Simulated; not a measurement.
Crystal: TeAs.

```
Te As
1.0
     0.00000    2.96767    2.96767
     2.96767    0.00000    2.96767
     2.96767    2.96767    0.00000
Te As
1 1
Direct
  0.50482 0.50109 0.49290
  0.01121 0.99469 0.00251
```

The cell comes from a database or a generator and needn't be the stable form of this composition.

The cell isn't the ideal one: atoms moved at random, drawn with an rms of 0.05 Å.

- Program: an electronic-structure code
- Task: relaxation of the atoms
- Functional: BLYP
- Potentials or basis: built-in PAW
- Cutoff: 420 eV (not typed: the program's choice for these potentials)
- k mesh: 6 × 6 × 6
- Occupations: methfessel-paxton, width 0.1 eV
- Spin: no spin polarisation

At the start: volume 26.14 Å³/atom.

Problem. Where does the relaxation end?

Solution. Over 4 steps the energy falls by 2.6 meV/atom; space group Fm-3m (No. 225, to 0.05 Å).

The path:
```csv
step,energy change (eV),largest force (eV/Å)
1,0.0000,0.2154
2,-0.0040,0.1017
3,-0.0052,0.0003
4,-0.0052,0.0002
```

Final structure:
```
Te As
1.0
     0.00000    2.96767    2.96767
     2.96767    0.00000    2.96767
     2.96767    2.96767    0.00000
Te As
1 1
Direct
  0.50801 0.49790 0.49770
  0.00801 0.99789 0.99771
```

Caveat: the PAW data sets come from PBE, with cores solved anew for the run's functional, which leaves a small shift of forces and pressure; the thresholds are loose for stress.

Run time: the BLYP relaxation behind this (2 atoms in its input) took 35 s (wall time) on one thread of Arm Neoverse N1, with a peak memory of 0.4 GiB. Command: `dft run input.yaml --threads 1 --pin off --max-ram 2560MiB --backend cpu --events-out ev --progress --plain --runs-dir out`. The host was shared with other jobs. The program was a development build.
